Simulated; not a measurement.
# C₄H₄F₆O: single points with varied inputs

How do the results and run time of C₄H₄F₆O respond when the settings are drawn wide?

Program: an electronic-structure code, Gaussian basis. Level of theory: the settings change from run to run. These are calculated values, not measurements.

## (1) The relaxed structure

The geometry comes from an earlier relaxation with PBE0-D4 in a triple-zeta def2 set; it is a stationary point, not always the lowest conformer.

SMILES `FCC(F)(F)OC(F)C(F)F`, 15 atoms, charge 0, spin multiplicity 1.

Atoms are counted from 1 here; the program's logs count them from 0.

Bond lengths: F1–C2 1.365 Å, C2–C3 1.514 Å, C2–H12 1.092 Å, C2–H13 1.092 Å, C3–F4 1.354 Å, C3–F5 1.351 Å, C3–O6 1.363 Å, O6–C7 1.392 Å, C7–F8 1.355 Å, C7–C9 1.522 Å, C7–H14 1.094 Å, C9–F10 1.344 Å, C9–F11 1.350 Å, C9–H15 1.095 Å. Angles: F1–C2–C3 110.0°, F1–C2–H12 109.7°, F1–C2–H13 109.6°, C3–C2–H12 108.7°, C3–C2–H13 108.3°, H12–C2–H13 110.5°, C2–C3–F4 110.8°, C2–C3–F5 108.5°, C2–C3–O6 109.9°, F4–C3–F5 106.0°, F4–C3–O6 110.3°, F5–C3–O6 111.3°, C3–O6–C7 117.3°, O6–C7–F8 110.0°, O6–C7–C9 106.8°, O6–C7–H14 111.7°, F8–C7–C9 109.7°, F8–C7–H14 108.6° and more.

## (2) PBE-QIDH/6-31++G**

This run has atoms shaken by 0.08 Å, density fitting with def2-universal-jkfit, a grid of angular degree 23, a point charge of 1.00 e beside it.

in.yaml reads:

```yaml
crystal:
  periodic: [false, false, false]
  atoms:
    - {symbol: F, position_ang: [-1.766600, 1.832096, -1.189503]}
    - {symbol: C, position_ang: [-0.769409, 1.306897, -1.991200]}
    - {symbol: C, position_ang: [0.386892, 0.601097, -0.929813]}
    - {symbol: F, position_ang: [0.644752, 1.807329, -0.212285]}
    - {symbol: F, position_ang: [1.443190, 0.500089, -1.648729]}
    - {symbol: O, position_ang: [-0.157018, -0.164835, -0.114177]}
    - {symbol: C, position_ang: [0.562825, -0.825257, 0.860015]}
    - {symbol: F, position_ang: [1.275407, -1.942727, 0.337926]}
    - {symbol: C, position_ang: [-0.310741, -1.234671, 2.158364]}
    - {symbol: F, position_ang: [-1.025276, -2.146125, 1.641634]}
    - {symbol: F, position_ang: [0.480595, -1.702281, 2.824576]}
    - {symbol: H, position_ang: [-1.019000, 0.311137, -2.777617]}
    - {symbol: H, position_ang: [-0.243024, 2.066108, -2.497143]}
    - {symbol: H, position_ang: [1.438769, -0.146743, 1.127511]}
    - {symbol: H, position_ang: [-0.892830, -0.352035, 2.377004]}
basis:
  gaussian: {orbitals: "6-31++G**", fitting: {mean_field: def2-universal-jkfit}, final_grid: {core_spheres: 8, valence_spheres: 7, degree: 23}, point_charges: [{charge: 1.00, position_ang: [6.161, 0.820, 0.261]}]}
hamiltonian: {xc: {name: PBE-QIDH}}
```

On the command line:

```sh
$ dft run in.yaml --threads 4 --pin off --events-out ev --progress --plain --max-ram 66560MiB --backend cpu
```

Log:

```text
Functional definition: PBE-QIDH
  name "PBE-QIDH"
  cite "Brémond, Sancho-García, Pérez-Jiménez & Adamo, J. Chem. Phys. 141, 031101 (2014) doi:10.1063/1.4890314"
  cite "Perdew, Burke & Ernzerhof, Phys. Rev. Lett. 77, 3865 (1996) doi:10.1103/PhysRevLett.77.3865"
  parameter a = 3^(-1/3)
  parameter c = 1/3
  exchange = (1 - a)*pbe_x + a*exact_x
  correlation = (1 - c)*pbe_c + c*(mp2_os + mp2_ss)
911 factors; integrals over basis functions are off by at most 3.2e-1 eV
mean field evaluation 1: about -22503.8623 eV, gradient 5.2e1 eV
mean field evaluation 2: about -22503.8616 eV, gradient 5.2e1 eV
mean field evaluation 4: about -22508.4278 eV, gradient 4.5e0 eV
mean field evaluation 8: about -22508.4765 eV, gradient 1.0e-1 eV
mean field evaluation 16: about -22508.4766 eV, gradient 2.6e-5 eV
mean field -22508.47657202 eV, -827.1712572282 hartree, gradient 2.4e-6 eV, S^2 0.000000; 0 other end points of the search recorded, 0 dependent functions left out
11 core orbitals not correlated: weight in the atoms' cores, before any rotation towards them, 1.000 or more for the frozen orbitals, at most 0.000 for the correlated occupied ones
reference -22508.47660435 eV, -827.1712584165 hartree; 34, 34 occupied and 188, 188 virtual orbitals, 911 factors
second order -53.95305620 eV of doubles, -0.00000000 eV of singles
Total energy: -22526.46095642 eV, -827.8321711647 hartree
```

Wall time 4.1 s (4 threads of AMD EPYC 7R13, shared host); peak memory 0.58 GiB.

## (3) wB97/def2-mTZVPP

Set apart from the defaults: a grid of angular degree 11, relativity set to none.

in.yaml reads:

```yaml
crystal:
  periodic: [false, false, false]
  atoms:
    - {symbol: F, position_ang: [-1.774210, 1.796539, -1.256090]}
    - {symbol: C, position_ang: [-0.688418, 1.287375, -1.907820]}
    - {symbol: C, position_ang: [0.330283, 0.789483, -0.905212]}
    - {symbol: F, position_ang: [0.745502, 1.796837, -0.102132]}
    - {symbol: F, position_ang: [1.425278, 0.373024, -1.577808]}
    - {symbol: O, position_ang: [-0.204973, -0.218408, -0.160361]}
    - {symbol: C, position_ang: [0.610687, -0.802636, 0.804413]}
    - {symbol: F, position_ang: [1.248690, -1.878715, 0.283111]}
    - {symbol: C, position_ang: [-0.299460, -1.247389, 1.940974]}
    - {symbol: F, position_ang: [-1.139815, -2.207076, 1.518182]}
    - {symbol: F, position_ang: [0.463841, -1.754529, 2.931900]}
    - {symbol: H, position_ang: [-0.996346, 0.451208, -2.538975]}
    - {symbol: H, position_ang: [-0.221794, 2.069856, -2.510384]}
    - {symbol: H, position_ang: [1.360657, -0.100637, 1.179989]}
    - {symbol: H, position_ang: [-0.881723, -0.405731, 2.329614]}
basis:
  gaussian: {orbitals: def2-mTZVPP, final_grid: {core_spheres: 5, valence_spheres: 4, degree: 11}}
hamiltonian: {xc: {name: wB97}, pseudopotentials: {relativity: none}}
output: {forces: true}
```

The command is unchanged.

Log:

```text
Functional definition: wB97
  name "wB97"
  cite "Chai & Head-Gordon, J. Chem. Phys. 128, 084106 (2008) doi:10.1063/1.2834918"
  cite "Becke, J. Chem. Phys. 107, 8554 (1997) doi:10.1063/1.475007"
  parameter omega = 0.4/bohr
  parameter cx1 = 1.13116
  parameter cx2 = -2.74915
  parameter cx3 = 12.0900
  parameter cx4 = -5.71642
  parameter css1 = -2.55352
  parameter css2 = 11.8926
  parameter css3 = -26.9452
  parameter css4 = 17.0927
  parameter cos1 = 3.99051
  parameter cos2 = -17.0066
  parameter cos3 = 1.07292
  parameter cos4 = 8.88211
  # The coefficients of nought are those of the uniform gas.
  exchange = spin_sum(e_x_unif_sr(omega)*poly(b97_u_x, 1, cx1, cx2, cx3, cx4)) + exact_x_lr(omega)
  correlation = spin_sum(e_c_pw_same_spin*poly(b97_u_same, 1, css1, css2, css3, css4))
      + integral(e_c_pw_opposite_spin*poly(b97_u_opposite, 1, cos1, cos2, cos3, cos4))
2031 factors; their error is unknown
697 factors; integrals over basis functions are off by at most 1.8e-5 eV
mean field evaluation 1: about -22560.9641 eV, gradient 6.5e1 eV
mean field evaluation 2: about -22561.6005 eV, gradient 6.8e1 eV
mean field evaluation 4: about -22567.3243 eV, gradient 2.2e0 eV
mean field evaluation 8: about -22567.3966 eV, gradient 1.6e-1 eV
mean field evaluation 16: about -22567.3459 eV, gradient 7.7e-4 eV
mean field -22567.34591390 eV, -829.3346656393 hartree, gradient 3.9e-5 eV, S^2 0.000000; 0 other end points of the search recorded, 0 dependent functions left out
the calculation of the forces begins
reference -22567.34590197 eV, -829.3346652008 hartree; 45, 45 occupied and 219, 219 virtual orbitals, 2031 factors
Total energy: -22567.34590197 eV, -829.3346652008 hartree
Atom 0 at    -1.774210     1.796539    -1.256090 Å, force    -0.402930     0.198250     0.251646 eV/Å
Atom 1 at    -0.688418     1.287375    -1.907820 Å, force     0.238400    -0.121644    -0.359703 eV/Å
Atom 2 at     0.330283     0.789483    -0.905212 Å, force    -0.292397    -0.018726    -0.156980 eV/Å
Atom 3 at     0.745502     1.796837    -0.102132 Å, force     0.094624     0.356083     0.371570 eV/Å
Atom 4 at     1.425278     0.373024    -1.577808 Å, force     0.440976    -0.215962    -0.218285 eV/Å
Atom 5 at    -0.204973    -0.218408    -0.160361 Å, force    -0.346559    -0.097218     0.031567 eV/Å
Atom 6 at     0.610687    -0.802636     0.804413 Å, force     0.090933     0.311611     0.159345 eV/Å
Atom 7 at     1.248690    -1.878715     0.283111 Å, force     0.254487    -0.416365    -0.182598 eV/Å
Atom 8 at    -0.299460    -1.247389     1.940974 Å, force    -0.142953     0.645769    -0.087572 eV/Å
Atom 9 at    -1.139815    -2.207076     1.518182 Å, force    -0.348777    -0.430937    -0.214610 eV/Å
Atom 10 at     0.463841    -1.754529     2.931900 Å, force     0.355096    -0.229746     0.373592 eV/Å
Atom 11 at    -0.996346     0.451208    -2.538975 Å, force    -0.040088    -0.056227    -0.035053 eV/Å
Atom 12 at    -0.221794     2.069856    -2.510384 Å, force     0.073545     0.042363    -0.040182 eV/Å
Atom 13 at     1.360657    -0.100637     1.179989 Å, force     0.012294     0.036157     0.016402 eV/Å
Atom 14 at    -0.881723    -0.405731     2.329614 Å, force     0.013349    -0.003408     0.090860 eV/Å
Dipole moment:     0.007021     0.416086    -0.200114 e Å
```

It took 3.6 s on 4 threads of AMD EPYC 7R13, shared host; peak memory 0.74 GiB.

Largest force 0.667 eV/Å, dipole 2.22 D.

## (4) B3LYP/aug-cc-pVDZ

Set apart from the defaults: finite nuclei, a point charge of 1.00 e beside it, D4 dispersion.

in.yaml: that of step 3 with these lines changed.

```diff
@@ -19,4 +19,4 @@
 basis:
-  gaussian: {orbitals: def2-mTZVPP, final_grid: {core_spheres: 5, valence_spheres: 4, degree: 11}}
-hamiltonian: {xc: {name: wB97}, pseudopotentials: {relativity: none}}
+  gaussian: {orbitals: aug-cc-pVDZ, nuclear_model: gaussian, point_charges: [{charge: 1.00, position_ang: [4.242, 0.516, 0.562]}]}
+hamiltonian: {xc: {name: B3LYP}, dispersion: d4}
 output: {forces: true}
```

On the command line:

```sh
$ dft run in.yaml --threads 4 --pin off --events-out ev --progress --plain --max-ram 66560MiB --backend cuda --devices 0, --max-vram 37GiB
```

Log:

```text
Functional definition: B3LYP
  name "B3LYP"
  cite "Stephens, Devlin, Chabalowski & Frisch, J. Phys. Chem. 98, 11623 (1994) doi:10.1021/j100096a001"
  cite "Becke, Phys. Rev. A 38, 3098 (1988) doi:10.1103/PhysRevA.38.3098"
  cite "Lee, Yang & Parr, Phys. Rev. B 37, 785 (1988) doi:10.1103/PhysRevB.37.785"
  cite "Vosko, Wilk & Nusair, Can. J. Phys. 58, 1200 (1980) doi:10.1139/p80-159"
  parameter a0 = 0.2
  parameter ax = 0.72
  parameter ac = 0.81
  exchange = (1 - a0 - ax)*slater_x + ax*b88_x + a0*exact_x
  correlation = (1 - ac)*vwn_rpa_c + ac*lyp_c
2451 factors; their error is unknown
mean field evaluation 1: about -22558.0712 eV, gradient 5.9e1 eV
mean field evaluation 2: about -22555.9700 eV, gradient 7.1e1 eV
mean field evaluation 4: about -22563.9884 eV, gradient 2.7e0 eV
mean field evaluation 8: about -22564.0008 eV, gradient 5.6e-2 eV
mean field evaluation 16: about -22564.0496 eV, gradient 4.7e-4 eV
mean field -22564.04958693 eV, -829.2135278574 hartree, gradient 2.4e-5 eV, S^2 0.000000; 0 other end points of the search recorded, 0 dependent functions left out
the calculation of the forces begins
reference -22564.04995841 eV, -829.2135415092 hartree; 45, 45 occupied and 244, 244 virtual orbitals, 2451 factors
Total energy: -22564.55631020 eV, -829.2321495944 hartree
Atom 0 at    -1.774210     1.796539    -1.256090 Å, force    -0.387557     0.192342     0.343164 eV/Å
Atom 1 at    -0.688418     1.287375    -1.907820 Å, force     0.197448    -0.083268    -0.383074 eV/Å
Atom 2 at     0.330283     0.789483    -0.905212 Å, force    -1.419970    -0.045299    -0.315715 eV/Å
Atom 3 at     0.745502     1.796837    -0.102132 Å, force     0.580996     0.680655     0.654715 eV/Å
Atom 4 at     1.425278     0.373024    -1.577808 Å, force     1.228968    -0.342274    -0.395667 eV/Å
Atom 5 at    -0.204973    -0.218408    -0.160361 Å, force    -0.121891    -0.142207     0.107602 eV/Å
Atom 6 at     0.610687    -0.802636     0.804413 Å, force    -0.625068     0.146711     0.181873 eV/Å
Atom 7 at     1.248690    -1.878715     0.283111 Å, force     0.660827    -0.597876    -0.366262 eV/Å
Atom 8 at    -0.299460    -1.247389     1.940974 Å, force    -0.391585     0.428616     0.035416 eV/Å
Atom 9 at    -1.139815    -2.207076     1.518182 Å, force    -0.266373    -0.345264    -0.278859 eV/Å
Atom 10 at     0.463841    -1.754529     2.931900 Å, force     0.582423    -0.241496     0.555551 eV/Å
Atom 11 at    -0.996346     0.451208    -2.538975 Å, force    -0.065650    -0.154517    -0.124417 eV/Å
Atom 12 at    -0.221794     2.069856    -2.510384 Å, force     0.061842     0.163943    -0.136569 eV/Å
Atom 13 at     1.360657    -0.100637     1.179989 Å, force     0.129822     0.225178     0.165869 eV/Å
Atom 14 at    -0.881723    -0.405731     2.329614 Å, force    -0.094989     0.153818     0.062017 eV/Å
Dipole moment:    -0.382955     0.361812    -0.258223 e Å
```

It took 3.9 s on 1 × H100 (card shared with other runs) with 4 threads of AMD EPYC 7R13, shared host; peak host memory 0.95 GiB.

Largest force 1.455 eV/Å, dipole 2.82 D.

## (5) BLYP/pcseg-2

Set apart from the defaults: a grid of angular degree 23, finite nuclei, D3(BJ) with three-body dispersion.

in.yaml: that of step 4 with these lines changed.

```diff
@@ -19,4 +19,4 @@
 basis:
-  gaussian: {orbitals: aug-cc-pVDZ, nuclear_model: gaussian, point_charges: [{charge: 1.00, position_ang: [4.242, 0.516, 0.562]}]}
-hamiltonian: {xc: {name: B3LYP}, dispersion: d4}
+  gaussian: {orbitals: pcseg-2, final_grid: {core_spheres: 8, valence_spheres: 7, degree: 23}, nuclear_model: gaussian}
+hamiltonian: {xc: {name: BLYP}, dispersion: d3bjatm}
 output: {forces: true}
```

Same command.

Log:

```text
Functional definition: BLYP
  name "BLYP"
  cite "Becke, Phys. Rev. A 38, 3098 (1988) doi:10.1103/PhysRevA.38.3098"
  cite "Lee, Yang & Parr, Phys. Rev. B 37, 785 (1988) doi:10.1103/PhysRevB.37.785"
  parameter beta = 0.0042
  parameter a = 0.04918
  parameter b = 0.132
  parameter c = 0.2533
  parameter d = 0.349
  exchange = b88_x(beta = beta)
  correlation = lyp_c(a = a, b = b, c = c, d = d)
1932 factors; their error is unknown
mean field evaluation 1: about -22558.6199 eV, gradient 7.5e1 eV
mean field evaluation 2: about -22548.5694 eV, gradient 1.1e2 eV
mean field evaluation 4: about -22567.7219 eV, gradient 6.3e0 eV
mean field evaluation 8: about -22567.7847 eV, gradient 2.1e-1 eV
mean field evaluation 16: about -22567.6640 eV, gradient 1.2e-2 eV
mean field -22567.66398099 eV, -829.3463543895 hartree, gradient 1.6e-5 eV, S^2 0.000000; 0 other end points of the search recorded, 0 dependent functions left out
the calculation of the forces begins
reference -22567.66441449 eV, -829.3463703202 hartree; 45, 45 occupied and 341, 341 virtual orbitals, 1932 factors
Total energy: -22568.26834629 eV, -829.3685644044 hartree
Atom 0 at    -1.774210     1.796539    -1.256090 Å, force    -0.943641     0.446473     0.479324 eV/Å
Atom 1 at    -0.688418     1.287375    -1.907820 Å, force     0.428911    -0.208136    -0.640171 eV/Å
Atom 2 at     0.330283     0.789483    -0.905212 Å, force    -0.623547     0.003361    -0.343116 eV/Å
Atom 3 at     0.745502     1.796837    -0.102132 Å, force     0.393287     1.045833     0.777841 eV/Å
Atom 4 at     1.425278     0.373024    -1.577808 Å, force     1.104350    -0.413523    -0.716880 eV/Å
Atom 5 at    -0.204973    -0.218408    -0.160361 Å, force    -0.868622    -0.297537    -0.086263 eV/Å
Atom 6 at     0.610687    -0.802636     0.804413 Å, force     0.118881     0.521849     0.606285 eV/Å
Atom 7 at     1.248690    -1.878715     0.283111 Å, force     0.633272    -0.963288    -0.455632 eV/Å
Atom 8 at    -0.299460    -1.247389     1.940974 Å, force    -0.135151     0.917845    -0.126638 eV/Å
Atom 9 at    -1.139815    -2.207076     1.518182 Å, force    -0.830250    -0.853121    -0.373714 eV/Å
Atom 10 at     0.463841    -1.754529     2.931900 Å, force     0.696786    -0.428228     0.962182 eV/Å
Atom 11 at    -0.996346     0.451208    -2.538975 Å, force    -0.046234    -0.112273    -0.116444 eV/Å
Atom 12 at    -0.221794     2.069856    -2.510384 Å, force     0.065683     0.108044    -0.113599 eV/Å
Atom 13 at     1.360657    -0.100637     1.179989 Å, force     0.106718     0.093812     0.067593 eV/Å
Atom 14 at    -0.881723    -0.405731     2.329614 Å, force    -0.100443     0.138888     0.079232 eV/Å
Dipole moment:    -0.001535     0.396400    -0.195422 e Å
```

Wall time 5.5 s (1 × H100 (card shared with other runs) with 4 threads of AMD EPYC 7R13, shared host); peak host memory 0.88 GiB.

Largest force 1.380 eV/Å, dipole 2.12 D.

## (6) PBE-QIDH/ANO-RCC-VTZP

Set apart from the defaults: atoms shaken by 0.03 Å, density fitting with cc-pVTZ-jkfit.

in.yaml reads:

```yaml
crystal:
  periodic: [false, false, false]
  atoms:
    - {symbol: F, position_ang: [-1.792664, 1.732246, -1.293617]}
    - {symbol: C, position_ang: [-0.724155, 1.316889, -1.879806]}
    - {symbol: C, position_ang: [0.371963, 0.793805, -0.854551]}
    - {symbol: F, position_ang: [0.696709, 1.840831, -0.073080]}
    - {symbol: F, position_ang: [1.408142, 0.386386, -1.578881]}
    - {symbol: O, position_ang: [-0.257538, -0.190137, -0.134546]}
    - {symbol: C, position_ang: [0.583043, -0.806666, 0.816291]}
    - {symbol: F, position_ang: [1.258096, -1.888646, 0.304380]}
    - {symbol: C, position_ang: [-0.327735, -1.278026, 1.915043]}
    - {symbol: F, position_ang: [-1.152700, -2.199480, 1.509654]}
    - {symbol: F, position_ang: [0.440037, -1.767081, 2.955631]}
    - {symbol: H, position_ang: [-1.024158, 0.446057, -2.542697]}
    - {symbol: H, position_ang: [-0.227694, 2.041268, -2.544420]}
    - {symbol: H, position_ang: [1.320990, -0.134548, 1.244705]}
    - {symbol: H, position_ang: [-0.967431, -0.371481, 2.386483]}
basis:
  gaussian: {orbitals: ANO-RCC-VTZP, fitting: {mean_field: cc-pVTZ-jkfit}}
hamiltonian: {xc: {name: PBE-QIDH}}
```

Same command.

Log:

```text
Functional definition: PBE-QIDH
  name "PBE-QIDH"
  cite "Brémond, Sancho-García, Pérez-Jiménez & Adamo, J. Chem. Phys. 141, 031101 (2014) doi:10.1063/1.4890314"
  cite "Perdew, Burke & Ernzerhof, Phys. Rev. Lett. 77, 3865 (1996) doi:10.1103/PhysRevLett.77.3865"
  parameter a = 3^(-1/3)
  parameter c = 1/3
  exchange = (1 - a)*pbe_x + a*exact_x
  correlation = (1 - c)*pbe_c + c*(mp2_os + mp2_ss)
989 factors; integrals over basis functions are off by at most 4.0e-1 eV
mean field evaluation 1: about -22534.5129 eV, gradient 5.4e1 eV
mean field evaluation 2: about -22534.5125 eV, gradient 5.4e1 eV
mean field evaluation 4: about -22539.2271 eV, gradient 4.2e0 eV
mean field evaluation 8: about -22539.2699 eV, gradient 1.1e-1 eV
mean field evaluation 16: about -22539.2700 eV, gradient 2.1e-5 eV
mean field -22539.26996834 eV, -828.3028936705 hartree, gradient 6.4e-6 eV, S^2 0.000000; 0 other end points of the search recorded, 0 dependent functions left out
11 core orbitals not correlated: weight in the atoms' cores, before any rotation towards them, 1.000 or more for the frozen orbitals, at most 0.000 for the correlated occupied ones
reference -22539.26999228 eV, -828.3028945505 hartree; 34, 34 occupied and 341, 341 virtual orbitals, 989 factors
second order -72.25056402 eV of doubles, -0.00000000 eV of singles
Total energy: -22563.35351362 eV, -829.1879476353 hartree
Relativity: scalar
```

Run time: 6.5 s. Hardware: 1 × H100 (card shared with other runs) with 4 threads of AMD EPYC 7R13, shared host; peak host memory 1.5 GiB.

## (7) r2SCAN50/STO-3G

This run has density fitting with def2-universal-jkfit.

in.yaml reads:

```yaml
crystal:
  periodic: [false, false, false]
  atoms:
    - {symbol: F, position_ang: [-1.774210, 1.796539, -1.256090]}
    - {symbol: C, position_ang: [-0.688418, 1.287375, -1.907820]}
    - {symbol: C, position_ang: [0.330283, 0.789483, -0.905212]}
    - {symbol: F, position_ang: [0.745502, 1.796837, -0.102132]}
    - {symbol: F, position_ang: [1.425278, 0.373024, -1.577808]}
    - {symbol: O, position_ang: [-0.204973, -0.218408, -0.160361]}
    - {symbol: C, position_ang: [0.610687, -0.802636, 0.804413]}
    - {symbol: F, position_ang: [1.248690, -1.878715, 0.283111]}
    - {symbol: C, position_ang: [-0.299460, -1.247389, 1.940974]}
    - {symbol: F, position_ang: [-1.139815, -2.207076, 1.518182]}
    - {symbol: F, position_ang: [0.463841, -1.754529, 2.931900]}
    - {symbol: H, position_ang: [-0.996346, 0.451208, -2.538975]}
    - {symbol: H, position_ang: [-0.221794, 2.069856, -2.510384]}
    - {symbol: H, position_ang: [1.360657, -0.100637, 1.179989]}
    - {symbol: H, position_ang: [-0.881723, -0.405731, 2.329614]}
basis:
  gaussian: {orbitals: STO-3G, fitting: {mean_field: def2-universal-jkfit}}
hamiltonian: {xc: {name: r2SCAN50}}
```

On the command line:

```sh
$ dft run in.yaml --threads 4 --pin off --events-out ev --progress --plain --max-ram 66560MiB --backend cpu
```

Log:

```text
Functional definition: r2SCAN50
  name "r2SCAN50"
  cite "Bursch, Neugebauer, Ehlert & Grimme, J. Chem. Phys. 156, 134105 (2022) doi:10.1063/5.0086040"
  cite "Furness, Kaplan, Ning, Perdew & Sun, J. Phys. Chem. Lett. 11, 8208 (2020) doi:10.1021/acs.jpclett.0c02405"
  cite "Furness, Kaplan, Ning, Perdew & Sun, J. Phys. Chem. Lett. 11, 9248 (2020) doi:10.1021/acs.jpclett.0c03077"
  parent r2scan
  parameter a = 0.5
  parameter k0 = 0.174
  parameter k1 = 0.065
  parameter a1 = 4.9479
  exchange = (1 - a)*r2scan_x(k0 = k0, k1 = k1, a1 = a1) + a*exact_x
  correlation = r2scan_c
911 factors; integrals over basis functions are off by at most 5.8e-3 eV
mean field evaluation 1: about -22228.2200 eV, gradient 4.9e1 eV
mean field evaluation 2: about -22232.6980 eV, gradient 3.4e1 eV
mean field evaluation 4: about -22235.7986 eV, gradient 8.7e-1 eV
mean field evaluation 8: about -22235.7822 eV, gradient 5.1e-3 eV
mean field -22235.78215606 eV, -817.1499222807 hartree, gradient 4.5e-5 eV, S^2 0.000000; 0 other end points of the search recorded, 0 dependent functions left out
reference -22235.78215886 eV, -817.1499223836 hartree; 45, 45 occupied and 14, 14 virtual orbitals, 911 factors
Total energy: -22235.78215886 eV, -817.1499223836 hartree
```

Wall time 1.4 s (4 threads of AMD EPYC 7R13, shared host).

[end of part 1 of 2]
